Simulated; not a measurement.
# Ir3Rh: a relaxation

Aim: relax the cell and atoms of Ir3Rh.

Method: DFT LDA, scalar-relativistic, plane waves, PAW.

### Step 1. Starting point

Symmetry: Pm-3m, No. 221, cubic system. Conventional cell: a = 3.840 Å, b = 3.840 Å, c = 3.840 Å, α = 90.00°, β = 90.00°, γ = 90.00°. Ir (site symmetry 4/mmm) has 8 Ir at 2.72 Å and 4 Rh at 2.72 Å as nearest neighbours. Rh (site symmetry m-3m) has 12 Ir at 2.72 Å as nearest neighbours.

Structure file:

```cif
data_structure
_symmetry_space_group_name_H-M 'Pm-3m'
_symmetry_Int_Tables_number 221
_cell_length_a 3.8403
_cell_length_b 3.8403
_cell_length_c 3.8403
_cell_angle_alpha 90.000
_cell_angle_beta 90.000
_cell_angle_gamma 90.000
_cell_volume 56.64
loop_
_atom_site_label
_atom_site_type_symbol
_atom_site_symmetry_multiplicity
_atom_site_Wyckoff_symbol
_atom_site_fract_x
_atom_site_fract_y
_atom_site_fract_z
_atom_site_occupancy
Ir1 Ir 3 c 0.50000 0.00000 0.50000 1
Rh1 Rh 1 a 0.00000 0.00000 0.00000 1
```

Source of the structure: the Materials Project (structure only).

### Step 2. A first look at the start

File input.yaml:

```yaml
crystal:
  lattice:
    - [3.84033585, 0.0, 0.0]
    - [0.0, 3.84033585, 0.0]
    - [0.0, 0.0, 3.84033585]
  atoms:
    - { symbol: Ir, position: [0.5, 0.0, 0.5] }
    - { symbol: Ir, position: [0.0, 0.5, 0.5] }
    - { symbol: Ir, position: [0.5, 0.5, 0.0] }
    - { symbol: Rh, position: [0.0, 0.0, 0.0] }
basis:
  ecutwfc: 420
kpoints:
  mp_grid: { grid: [6, 6, 6] }
hamiltonian:
  xc: lda
scf:
  occupations: { method: gaussian, width: 0.1 }
output:
  forces: true
  stress: true
  eigenvalues: true
```

Output (excerpt; [...] marks lines left out):

```text
[...]
SCF converged after 6 iterations
Free energy (F): -41268.873160 eV
[...]
E sigma→0 (E₀):  -41268.863425 eV
Entropy (-TS):   -0.019471 eV (-4.868 meV/atom)
Fermi energy:    24.382790 eV
[...]
--- Forces (eV/Å), atoms counted from 1 ---
  atom   1  Ir     0.00000000    -0.00000000     0.00000000
  atom   2  Ir     0.00000000     0.00000000     0.00000000
  atom   3  Ir     0.00000000     0.00000000     0.00000000
  atom   4  Rh     0.00000000    -0.00000000    -0.00000000
[...]
--- Stress (GPa, compression-positive) ---
      -12.499588       0.000000      -0.000000
        0.000000     -12.499588       0.000000
       -0.000000       0.000000     -12.499588
  P = ⅓ Tr σ = -12.4996 GPa (-124.996 kbar)
--- Band table (eV; the first three rows and the last of 20) ---
[...]
```

Wall time 2.6 s (1 thread of an Arm CPU, shared host); peak memory 0.33 GiB.

From the probe: pressure -12.5 GPa, largest force 0.00 eV/Å, gap on this mesh none (metal). With stress or forces this large, a rough relaxation on a coarse mesh goes ahead of the careful one.

### Step 3. Rough relaxation on the coarse mesh

Changes to input.yaml since step 2:

```diff
@@ -22 +22,6 @@
   eigenvalues: true
+relax:
+  adjacent_minimum: "off"
+  f_tol: 0.05
+  max_steps: 80
+  cell: { stress_tol: 0.5 }
```

Output:

```text
Warning: RAYON_NUM_THREADS=1 ignored (pool sized by the plan → 1); use --threads N
Engine: dft, aarch64-unknown-linux-gnu
Pseudopotentials: kind: paw
Pseudopotential: Ir, paw, valence charge 17, recommended cutoff 420 eV (normal), Ir.paw
Pseudopotential: Rh, paw, valence charge 17, recommended cutoff 420 eV (normal), Rh.paw
Functional definition: SPW92
  exchange = slater_x
  correlation = pw_c
Crystal: 4 atoms, lattice volume = 56.638 Å³
Basis set: ecut = 420 eV, 1141 PW (Γ)
Bands: 41, of which v1, the nominal top of the filled ones, is band 34 counted from 1 (33 counted from 0)
Symmetry: 48 space group operations
Space group: Pm-3m (ITA 221), of the structure as read, at distance tolerance 3.8e-5 Å
k-points: 20 of 216
Non-local potential: Ir, projectors of the file, l = 0: 3, l = 1: 2, l = 2: 2, l = 3: 1
Non-local potential: Rh, projectors of the file, l = 0: 3, l = 1: 2, l = 2: 2, l = 3: 1
PAW form: soft (Blöchl's): semilocal exchange-correlation on the pseudo side does not see the compensation charge
PAW frozen core: Ir, regenerated for the run's functional, and the local potential with it (the file was generated under x = pbe(κ = 0.804, μ = 0.2195149727645171), c = pbe(β = 0.06672455060314922))
PAW frozen core: Rh, regenerated for the run's functional, and the local potential with it (the file was generated under x = pbe(κ = 0.804, μ = 0.2195149727645171), c = pbe(β = 0.06672455060314922))
PAW one-centre angular grid: Ir, 590 points (default); XC on 64 Gauss nodes
PAW one-centre angular grid: Rh, 590 points (default); XC on 64 Gauss nodes
Initial density: superposition of atomic densities (neutral atoms: chi_scale 0, normalization atom), corrected by the library's trained network
Initial wavefunctions: pseudopotential atomic-orbital guess
Functional: x = slater, c = lda
SCF iter   1: F=—  HF=-41268.880310 eV  |F-HF|=—  |Δ(HF+E_count)|=         —  Δρ=1.20e-2  dr2=8.59e-2  ethr=1.77e-3  ⟨swp⟩=5.7  Hψ=2734  notcnv=0  defer=1
preconditioner: auto → Kerker (q_TF=auto, 2.813 Å⁻¹)  [metal: Δε(μ)=0.040 eV  Ē_g=6.963 eV  σ=0.100 eV  W_gap=0.22  n_scr=18 (ndim 8)  ℏωp=29.6 eV  f_vac=0.000  D(μ)=3.66/eV (n_scr^D=32)]
SCF iter   2: F=—  HF=-41268.875179 eV  |F-HF|=—  |Δ(HF+E_count)|=   5.13e-3  Δρ=5.71e-3  dr2=1.79e-2  ethr=1.26e-4  ⟨swp⟩=1.0  Hψ=980  notcnv=0  defer=1
SCF iter   3: F=—  HF=-41268.873164 eV  |F-HF|=—  |Δ(HF+E_count)|=   2.02e-3  Δρ=7.08e-4  dr2=1.27e-4  ethr=2.63e-5  ⟨swp⟩=1.4  Hψ=815  notcnv=0  defer=1
SCF iter   4: F=—  HF=-41268.873157 eV  |F-HF|=—  |Δ(HF+E_count)|=   6.94e-6  Δρ=8.86e-5  dr2=2.92e-6  ethr=1.87e-7  ⟨swp⟩=2.0  Hψ=1169  notcnv=0  defer=1
SCF iter   5: F=—  HF=-41268.873161 eV  |F-HF|=—  |Δ(HF+E_count)|=   3.24e-6  Δρ=3.02e-5  dr2=5.59e-7  ethr=4.29e-9  ⟨swp⟩=2.1  Hψ=1326  notcnv=0  defer=1
SCF iter   6: F=-41268.873160 eV  HF=-41268.873160 eV  |F-HF|=3.69e-9  |Δ(HF+E_count)|=   8.41e-8  Δρ=5.01e-6  dr2=1.12e-8  ethr=1.47e-10  ⟨swp⟩=6.0  Hψ=3042  notcnv=0
SCF 1 converged in 6 iterations: F = -41268.873160 eV  dr2 = 1.12e-8
relax step   1: F+E_penalty+E_count = -41268.87316043 eV  Δ(F+E_penalty+E_count) = +0.000e0 eV  max|allowed force component| = 3.694e-29 eV/Å  Δτ_max = 0.0000 Å  P = -12.500 GPa  Ω = 56.638 Å³  (6 SCF iters, dr2 threshold 1.00e-7 eV, accepted)
Crystal: 4 atoms, lattice volume = 51.204 Å³
Basis set: ecut = 420 eV, 1021 PW (Γ)
Initial density: handed on by an earlier stage of this run
Initial wavefunctions: those handed on with the density
iter 1 solved again at ethr=2.45e-4 eV; its pass at ethr=3.10e-3 eV (dr2=1.67e-1 eV) is discarded
SCF iter   1: F=—  HF=-41268.675040 eV  |F-HF|=—  |Δ(HF+E_count)|=         —  Δρ=1.36e-2  dr2=1.69e-1  ethr=2.45e-4  ⟨swp⟩=1.1  Hψ=3533  notcnv=0
preconditioner: auto → Kerker (q_TF=auto, 2.860 Å⁻¹)  [metal: Δε(μ)=0.054 eV  Ē_g=7.930 eV  σ=0.100 eV  W_gap=0.29  n_scr=18 (ndim 8)  ℏωp=31.1 eV  f_vac=0.000  D(μ)=3.13/eV (n_scr^D=26)]
SCF iter   2: F=—  HF=-41268.661112 eV  |F-HF|=—  |Δ(HF+E_count)|=   1.39e-2  Δρ=6.75e-3  dr2=4.55e-2  ethr=2.45e-4  ⟨swp⟩=1.0  Hψ=820  notcnv=0
SCF iter   3: F=—  HF=-41268.655690 eV  |F-HF|=—  |Δ(HF+E_count)|=   5.42e-3  Δρ=1.09e-3  dr2=9.55e-4  ethr=6.69e-5  ⟨swp⟩=1.1  Hψ=823  notcnv=0
SCF iter   4: F=—  HF=-41268.655489 eV  |F-HF|=—  |Δ(HF+E_count)|=   2.01e-4  Δρ=1.86e-4  dr2=2.67e-5  ethr=1.40e-6  ⟨swp⟩=2.4  Hψ=1130  notcnv=0
SCF iter   5: F=—  HF=-41268.655479 eV  |F-HF|=—  |Δ(HF+E_count)|=   1.00e-5  Δρ=5.98e-5  dr2=2.71e-6  ethr=3.93e-8  ⟨swp⟩=2.0  Hψ=1357  notcnv=0
SCF iter   6: F=-41268.655478 eV  HF=-41268.655478 eV  |F-HF|=1.34e-7  |Δ(HF+E_count)|=   5.10e-7  Δρ=1.75e-5  dr2=1.76e-7  ethr=5.88e-10  ⟨swp⟩=5.4  Hψ=3377  notcnv=0
SCF 2 converged in 6 iterations: F = -41268.655478 eV  dr2 = 1.76e-7
relax step   2: F+E_penalty+E_count = -41268.65547818 eV  Δ(F+E_penalty+E_count) = +2.177e-1 eV  max|allowed force component| = 8.283e-30 eV/Å  Δτ_max = 0.0000 Å  P = +29.616 GPa  Ω = 51.204 Å³  energy of the carried Pulay correction = +1.925e-3 eV  (6 SCF iters, dr2 threshold 4.00e-7 eV, rejected (line search))
Crystal: 4 atoms, lattice volume = 54.909 Å³
Basis set: ecut = 420 eV, 1045 PW (Γ)
iter 1 solved again at ethr=1.59e-4 eV; its pass at ethr=3.10e-3 eV (dr2=1.08e-1 eV) is discarded
SCF iter   1: F=—  HF=-41268.963861 eV  |F-HF|=—  |Δ(HF+E_count)|=         —  Δρ=1.02e-2  dr2=1.08e-1  ethr=1.59e-4  ⟨swp⟩=1.1  Hψ=3444  notcnv=0
preconditioner: auto → Kerker (q_TF=auto, 2.827 Å⁻¹)  [metal: Δε(μ)=0.029 eV  Ē_g=7.237 eV  σ=0.100 eV  W_gap=0.16  n_scr=18 (ndim 8)  ℏωp=30.1 eV  f_vac=0.000  D(μ)=4.00/eV (n_scr^D=32)]
SCF iter   2: F=—  HF=-41268.955543 eV  |F-HF|=—  |Δ(HF+E_count)|=   8.32e-3  Δρ=4.97e-3  dr2=2.82e-2  ethr=1.59e-4  ⟨swp⟩=1.0  Hψ=820  notcnv=0
SCF iter   3: F=—  HF=-41268.952444 eV  |F-HF|=—  |Δ(HF+E_count)|=   3.10e-3  Δρ=8.02e-4  dr2=5.69e-4  ethr=4.14e-5  ⟨swp⟩=1.1  Hψ=821  notcnv=0
SCF iter   4: F=—  HF=-41268.952324 eV  |F-HF|=—  |Δ(HF+E_count)|=   1.20e-4  Δρ=1.39e-4  dr2=1.76e-5  ethr=8.37e-7  ⟨swp⟩=2.4  Hψ=1141  notcnv=0
SCF iter   5: F=—  HF=-41268.952322 eV  |F-HF|=—  |Δ(HF+E_count)|=   1.87e-6  Δρ=4.12e-5  dr2=1.40e-6  ethr=2.58e-8  ⟨swp⟩=2.0  Hψ=1335  notcnv=0
SCF iter   6: F=—  HF=-41268.952313 eV  |F-HF|=—  |Δ(HF+E_count)|=   8.65e-6  Δρ=1.37e-5  dr2=1.19e-7  ethr=2.06e-9  ⟨swp⟩=2.1  Hψ=1113  notcnv=0
SCF iter   7: F=-41268.952313 eV  HF=-41268.952313 eV  |F-HF|=1.58e-9  |Δ(HF+E_count)|=   1.94e-8  Δρ=2.01e-6  dr2=2.73e-9  ethr=5.88e-12  ⟨swp⟩=3.1  Hψ=3271  notcnv=0
the search or the solves at the SCF's close seem to have found levels that the self-consistency loop had missed (the run counts 1). By its estimate they hold under 1e-12 electrons; where the run keeps them, the occupations were computed again with them
SCF 3 converged in 7 iterations: F = -41268.952313 eV  dr2 = 2.73e-9
relax step   3: F+E_penalty+E_count = -41268.95231346 eV  Δ(F+E_penalty+E_count) = -7.915e-2 eV  max|allowed force component| = 4.339e-29 eV/Å  Δτ_max = 0.0000 Å  P = -1.713 GPa  Ω = 54.909 Å³  energy of the carried Pulay correction = +5.923e-4 eV  (7 SCF iters, accepted)
Crystal: 4 atoms, lattice volume = 54.666 Å³
iter 1 solved again at ethr=5.98e-7 eV; its pass at ethr=3.10e-3 eV (dr2=4.07e-4 eV) is discarded
SCF iter   1: F=—  HF=-41268.953776 eV  |F-HF|=—  |Δ(HF+E_count)|=         —  Δρ=6.35e-4  dr2=4.07e-4  ethr=5.98e-7  ⟨swp⟩=2.3  Hψ=3261  notcnv=0
preconditioner: auto → Kerker (q_TF=auto, 2.829 Å⁻¹)  [metal: Δε(μ)=0.029 eV  Ē_g=7.289 eV  σ=0.100 eV  W_gap=0.16  n_scr=18 (ndim 8)  ℏωp=30.1 eV  f_vac=0.000  D(μ)=3.77/eV (n_scr^D=32)]
SCF iter   2: F=—  HF=-41268.953744 eV  |F-HF|=—  |Δ(HF+E_count)|=   3.22e-5  Δρ=3.10e-4  dr2=1.06e-4  ethr=5.98e-7  ⟨swp⟩=1.0  Hψ=820  notcnv=0
SCF iter   3: F=—  HF=-41268.953722 eV  |F-HF|=—  |Δ(HF+E_count)|=   2.18e-5  Δρ=5.00e-5  dr2=2.32e-6  ethr=1.56e-7  ⟨swp⟩=1.1  Hψ=821  notcnv=0
iter 4 did not close the SCF: its close was put off for the readings that it lacked (scf_convergence_deferred on its scf_iter line)
SCF iter   4: F=-41268.953722 eV  HF=-41268.953722 eV  |F-HF|=4.35e-8  |Δ(HF+E_count)|=   4.90e-7  Δρ=8.66e-6  dr2=6.33e-8  ethr=3.41e-9  ⟨swp⟩=2.5  Hψ=1139  notcnv=0
iter 5 did not close the SCF: its close was put off for the readings that it lacked (scf_convergence_deferred on its scf_iter line)
SCF iter   5: F=-41268.953722 eV  HF=-41268.953722 eV  |F-HF|=4.75e-9  |Δ(HF+E_count)|=   1.42e-8  Δρ=2.59e-6  dr2=5.57e-9  ethr=9.31e-11  ⟨swp⟩=2.0  Hψ=1356  notcnv=0
SCF iter   6: F=-41268.953722 eV  HF=-41268.953722 eV  |F-HF|=3.27e-10  |Δ(HF+E_count)|=  8.95e-10  Δρ=8.02e-7  dr2=4.14e-10  ethr=8.18e-12  ⟨swp⟩=1.3  Hψ=2192  notcnv=0
SCF 4 converged in 6 iterations: F = -41268.953722 eV  dr2 = 4.14e-10
relax step   4: F+E_penalty+E_count = -41268.95372176 eV  Δ(F+E_penalty+E_count) = -1.408e-3 eV  max|allowed force component| = 6.377e-30 eV/Å  Δτ_max = 0.0000 Å  P = -0.027 GPa  Ω = 54.666 Å³  energy of the carried Pulay correction = +6.769e-4 eV  (6 SCF iters, dr2 threshold 4.00e-7 eV, accepted)
Initial wavefunctions: pseudopotential atomic-orbital guess (no wavefunctions were taken with the density)
iter 1 solved again at ethr=4.64e-8 eV; its pass at ethr=3.10e-3 eV (dr2=3.15e-5 eV) is discarded
SCF iter   1: F=—  HF=-41268.952902 eV  |F-HF|=—  |Δ(HF+E_count)|=         —  Δρ=8.78e-5  dr2=6.09e-7  ethr=4.64e-8  ⟨swp⟩=3.5  Hψ=4728  notcnv=0
preconditioner: auto → Kerker (q_TF=auto, 2.829 Å⁻¹)  [metal: Δε(μ)=0.028 eV  Ē_g=7.289 eV  σ=0.100 eV  W_gap=0.16  n_scr=18 (ndim 8)  ℏωp=30.1 eV  f_vac=0.000  D(μ)=3.79/eV (n_scr^D=32)]
SCF iter   2: F=—  HF=-41268.952903 eV  |F-HF|=—  |Δ(HF+E_count)|=   4.37e-7  Δρ=4.58e-5  dr2=1.59e-7  ethr=8.96e-10  ⟨swp⟩=2.6  Hψ=1469  notcnv=0
iter 3 did not close the SCF: its close was put off for the readings that it lacked (scf_convergence_deferred on its scf_iter line)
SCF iter   3: F=-41268.952903 eV  HF=-41268.952903 eV  |F-HF|=4.87e-10  |Δ(HF+E_count)|=   3.28e-8  Δρ=1.97e-6  dr2=8.47e-10  ethr=2.34e-10  ⟨swp⟩=3.0  Hψ=1452  notcnv=0
iter 4 did not close the SCF: its close was put off for the readings that it lacked (scf_convergence_deferred on its scf_iter line)
SCF iter   4: F=-41268.952903 eV  HF=-41268.952903 eV  |F-HF|=7.28e-12  |Δ(HF+E_count)|=  5.09e-11  Δρ=1.48e-7  dr2=1.45e-11  ethr=1.25e-12  ⟨swp⟩=2.0  Hψ=1429  notcnv=0
iter 5 did not close the SCF: its close was put off for the readings that it lacked (scf_convergence_deferred on its scf_iter line)
SCF iter   5: F=-41268.952903 eV  HF=-41268.952903 eV  |F-HF|=7.28e-12  |Δ(HF+E_count)|=  1.46e-11  Δρ=3.24e-8  dr2=8.56e-13  ethr=1.00e-12  ⟨swp⟩=1.0  Hψ=820  notcnv=0
iter 6 did not close the SCF: its close was put off for the readings that it lacked (scf_convergence_deferred on its scf_iter line)
SCF iter   6: F=-41268.952903 eV  HF=-41268.952903 eV  |F-HF|=1.46e-11  |Δ(HF+E_count)|=  7.28e-12  Δρ=1.02e-8  dr2=1.33e-13  ethr=1.00e-12  ⟨swp⟩=1.0  Hψ=820  notcnv=0
SCF iter   7: F=-41268.952903 eV  HF=-41268.952903 eV  |F-HF|=7.28e-12  |Δ(HF+E_count)|=  7.28e-12  Δρ=2.57e-9  dr2=3.74e-15  ethr=1.00e-12  ⟨swp⟩=1.0  Hψ=1720  notcnv=0
SCF 5 converged in 7 iterations: F = -41268.952903 eV  dr2 = 3.74e-15
relax step   5: F+E_penalty+E_count = -41268.95290278 eV  Δ(F+E_penalty+E_count) = +8.190e-4 eV  max|allowed force component| = 8.743e-30 eV/Å  Δτ_max = 0.0000 Å  P = -0.011 GPa  Ω = 54.666 Å³  stress off target by 1.13e-2 GPa  SCF on the basis re-selected at this cell (its energy is not comparable with the rows above)  (7 SCF iters)
basis re-selected at this cell: Δ(F+E_penalty+E_count) = +8.190e-4 eV, ΔP = +0.016 GPa vs the last step (what re-selecting the basis moved, of the pressure what is left beyond the Pulay correction that the steps carried, after the strain that the cell walked since its last selection, with what the two solves' SCF thresholds leave and, on support functions, any second-order correction that the steps lacked; it is no measure of the basis error at this ecutwfc). This SCF's stress stands 1.13e-2 GPa from its target on what of the cell is left free (relax.cell.stress_tol is 5.00e-1 GPa) and its largest allowed force component is 8.74e-30 eV/Å (relax.f_tol is 5.00e-2 eV/Å): within both
SCF converged after 7 iterations
Free energy (F): -41268.952903 eV
Harris-Foulkes:  -41268.952903 eV  (|F-HF|=7.28e-12)
Internal energy: -41268.933955 eV  (E = F + TS)
E sigma→0 (E₀):  -41268.943429 eV
Entropy (-TS):   -0.018947 eV (-4.737 meV/atom)
Fermi energy:    25.516155 eV
--- Per-component energies (eV) ---
  E_band       = -304.398420
  E_kinetic    = 2448.763548
  E_local      = -4653.591004  (includes V_loc(G=0)·N_el)
  E_nonlocal   = 599.311317
  E_hartree    = 1735.475990
  E_xc         = -1022.384695
  E_vxc        = -1181.087135  (∫ρ·V_xc dr)
  E_paw        = -30323.709326  (= ΣΔE_a)
  E_vpaw       = -988.748006  (= ΣTr[D̂ρ^β])
  E_aug_tail   = 0.000881  (compensation charges beyond the density's cutoff)
  E_ewald      = -10054.657955
  E_core_change = 1.857289  (= ΣΔE_core)
  E_smearing   = -0.018947  (= −TS)
  E_closure    = 0.000000  (closes the sum)
  Σ components = -41268.952903   (vs F -41268.952903, Δ=0.00e0)
--- Forces (eV/Å), atoms counted from 1 ---
  atom   1  Ir    -0.00000000    -0.00000000    -0.00000000
  atom   2  Ir    -0.00000000    -0.00000000    -0.00000000
  atom   3  Ir     0.00000000     0.00000000     0.00000000
  atom   4  Rh    -0.00000000     0.00000000     0.00000000
  max |Σ_I F_I| component: 7.89e-30 eV/Å
--- Stress (GPa, compression-positive) ---
       -0.011269       0.000000       0.000000
        0.000000      -0.011269      -0.000000
        0.000000      -0.000000      -0.011269
  P = ⅓ Tr σ = -0.0113 GPa (-0.113 kbar)
--- Band table (eV; the first three rows and the last of 20) ---
  k-point 0: bands = ["-67.3788", "-67.3015", "-67.3015", "-53.6009", "-24.4793", "-24.4793", "-24.4793", "-24.0796", "-24.0796", "-24.0796", "-23.8775", "-23.8775", "-23.8775", "-21.5398", "-21.5398", "-21.5398", "14.7483", "17.5866", "17.7386", "17.7386", "18.1973", "18.1973", "18.1973", "21.6487", "21.6487", "21.6487", "24.2817", "24.2817", "26.2101", "26.2101", "26.5935", "26.5935", "26.5935", "26.6471", "27.2543", "27.2543", "27.2543", "27.5791", "27.5791", "27.5791", "36.2376"]
  k-point 1: bands = ["-67.3742", "-67.3061", "-67.3015", "-53.6010", "-24.4550", "-24.4550", "-24.4393", "-24.0873", "-24.0873", "-24.0819", "-23.9175", "-23.8926", "-23.8926", "-21.5500", "-21.5439", "-21.5439", "15.1608", "17.8481", "17.9651", "18.0638", "18.3754", "18.4853", "18.4853", "21.3442", "21.8780", "21.8780", "23.9389", "24.3946", "24.7140", "24.7140", "25.6723", "25.8725", "26.0798", "26.2822", "26.3069", "26.3069", "26.5917", "27.2557", "29.9520", "29.9520", "35.3157"]
  k-point 2: bands = ["-67.3624", "-67.3178", "-67.3014", "-53.6011", "-24.3958", "-24.3958", "-24.3294", "-24.1158", "-24.1158", "-24.0864", "-24.0274", "-23.9201", "-23.9201", "-21.5702", "-21.5521", "-21.5521", "16.2778", "18.2386", "18.6594", "18.8819", "18.8847", "19.3341", "19.3341", "20.5945", "22.5110", "22.5110", "22.5686", "22.5686", "23.1250", "23.6605", "24.4576", "24.5808", "24.7884", "24.9864", "24.9864", "25.8102", "26.5890", "27.2587", "32.5505", "32.5505", "34.4570"]
  k-point 19: bands = ["-67.3270", "-67.3270", "-67.3270", "-53.6006", "-24.6751", "-24.4250", "-24.4250", "-24.4250", "-23.9073", "-23.9073", "-23.8750", "-23.8750", "-23.8750", "-21.5345", "-21.5345", "-21.5345", "17.4519", "17.4519", "17.4519", "17.9908", "21.4930", "21.4930", "21.4930", "21.5319", "21.5319", "21.5319", "21.6535", "21.6535", "24.8691", "25.1140", "25.1140", "25.1140", "26.1409", "26.1409", "26.1409", "26.2324", "26.2324", "26.6527", "26.6527", "26.6527", "32.8526"]
--- Relaxed structure (4 steps of the walk, 3 accepted, 1 SCFs on fresh bases) ---
  F+E_penalty+E_count = -41268.95290278 eV   max|allowed force component| = 8.743e-30 eV/Å   (the final SCF, on the basis selected at the relaxed cell)
  cell:  # Å, volume = 54.6658 Å³
    - [3.795234475898741, -2.0864241064195054e-34, -2.0864241064195054e-34]
    - [-2.0864241064195054e-34, 3.795234475898741, -1.2839532962581572e-34]
    - [-2.0864241064195054e-34, -1.2839532962581572e-34, 3.795234475898741]
  atoms:
    - { symbol: Ir, position: [0.5, -5.933537656404674e-49, 0.5] }
    - { symbol: Ir, position: [8.232115307083963e-49, 0.5, 0.5] }
    - { symbol: Ir, position: [0.5, 0.5, -3.046951769505103e-49] }
    - { symbol: Rh, position: [-2.767554291335904e-47, 1.0690123872112938e-48, 1.6035185808169404e-48] }
```

It took 15 s on 1 thread of an Arm CPU, shared host; peak memory 0.34 GiB.

The steps of the relaxation:

| step | energy from step 1 (eV/cell) | largest force component (eV/Å) | pressure (GPa) | volume (Å³) |
| --- | --- | --- | --- | --- |
| 1 | 0.0000 | 0.0000 | -12.50 | 56.64 |
| 2 | 0.2177 | 0.0000 | 29.62 | 51.20 |
| 3 | -0.0792 | 0.0000 | -1.71 | 54.91 |
| 4 | -0.0806 | 0.0000 | -0.03 | 54.67 |
| 5 | -0.0797 | 0.0000 | -0.01 | 54.67 |

Step 1 is the start. Step 5 repeats the geometry before it on a plane-wave basis chosen anew for that cell, so its energy need not be comparable with the rows above. The walk judges its steps with a correction for the finite basis (Pulay term) that this column leaves out, so accepted steps can climb here and lower ones be refused.

|  | before | after | change |
| --- | --- | --- | --- |
| a (Å) | 3.840 | 3.795 | -1.2 % |
| b (Å) | 3.840 | 3.795 | -1.2 % |
| c (Å) | 3.840 | 3.795 | -1.2 % |
| volume (Å³/atom) | 14.16 | 13.67 | -3.5 % |
| shortest distance (Å) | 2.716 | 2.684 | -1.2 % |
| space group (0.01 Å) | Pm-3m | Pm-3m | same |

Forces and stress were held to the start's 48 operations: a distortion of lower symmetry was not tested.

(Part 1 of 2 ends here.)
